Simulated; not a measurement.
# TaTi3: the cost of one run

Method: DFT PBE, scalar-relativistic, plane waves, PAW; levels and slopes on a dense k mesh at the converged density.

### Step 1. The system as given

Symmetry: Pm-3m, No. 221, cubic system. The conventional cell has a = 4.133 Å, b = 4.133 Å, c = 4.133 Å, α = 90.00°, β = 90.00°, γ = 90.00°. Ti (site symmetry 4/mmm) is surrounded by 8 Ti at 2.92 Å and 4 Ta at 2.92 Å. Around Ta (site symmetry m-3m) lie 12 Ti at 2.92 Å.

As a file:

```xyz
4
Lattice="4.1331 0.0000 0.0000 0.0000 4.1331 0.0000 0.0000 0.0000 4.1331" Properties=species:S:1:pos:R:3 pbc="T T T"
Ti    0.0000    2.0665    2.0665
Ti    2.0665    0.0000    2.0665
Ti    2.0665    2.0665    0.0000
Ta    0.0000    0.0000    0.0000
```

The structure comes from the Materials Project (structure only) and is not relaxed.

### Step 2. The run

The input, input.yaml:

```yaml
crystal:
  lattice:
    - [4.133054, 0.0, 0.0]
    - [0.0, 4.133054, 0.0]
    - [0.0, 0.0, 4.133054]
  atoms:
    - { symbol: Ti, position: [0.0, 0.5, 0.5] }
    - { symbol: Ti, position: [0.5, 0.0, 0.5] }
    - { symbol: Ti, position: [0.5, 0.5, 0.0] }
    - { symbol: Ta, position: [0.0, 0.0, 0.0] }
basis:
  ecutwfc: 420
kpoints:
  mp_grid: { grid: [10, 10, 10] }
hamiltonian:
  xc: pbe
scf:
  occupations: { method: gaussian, width: 0.05 }
output:
  forces: true
  eigenvalues: true
  eigenstates:
    nscf_kmesh: { grid: [28, 28, 28] }
    top_band: c6
    de_dk: true
    localisation: true
  stress: true
checkpoint:
  write: ck
  compress: false
  write_wavefunctions: false
  write_every: 100000
```

Started as:

```bash
dft run input.yaml --threads 1 --pin off --max-ram 3072MiB --backend cpu --events-out ev --progress --plain --runs-dir out
```

**Question.** How long does this run take on 1 thread of Arm Neoverse V2, shared host, and how much memory does it need?

About 64 s, with a peak of 0.86 GiB.
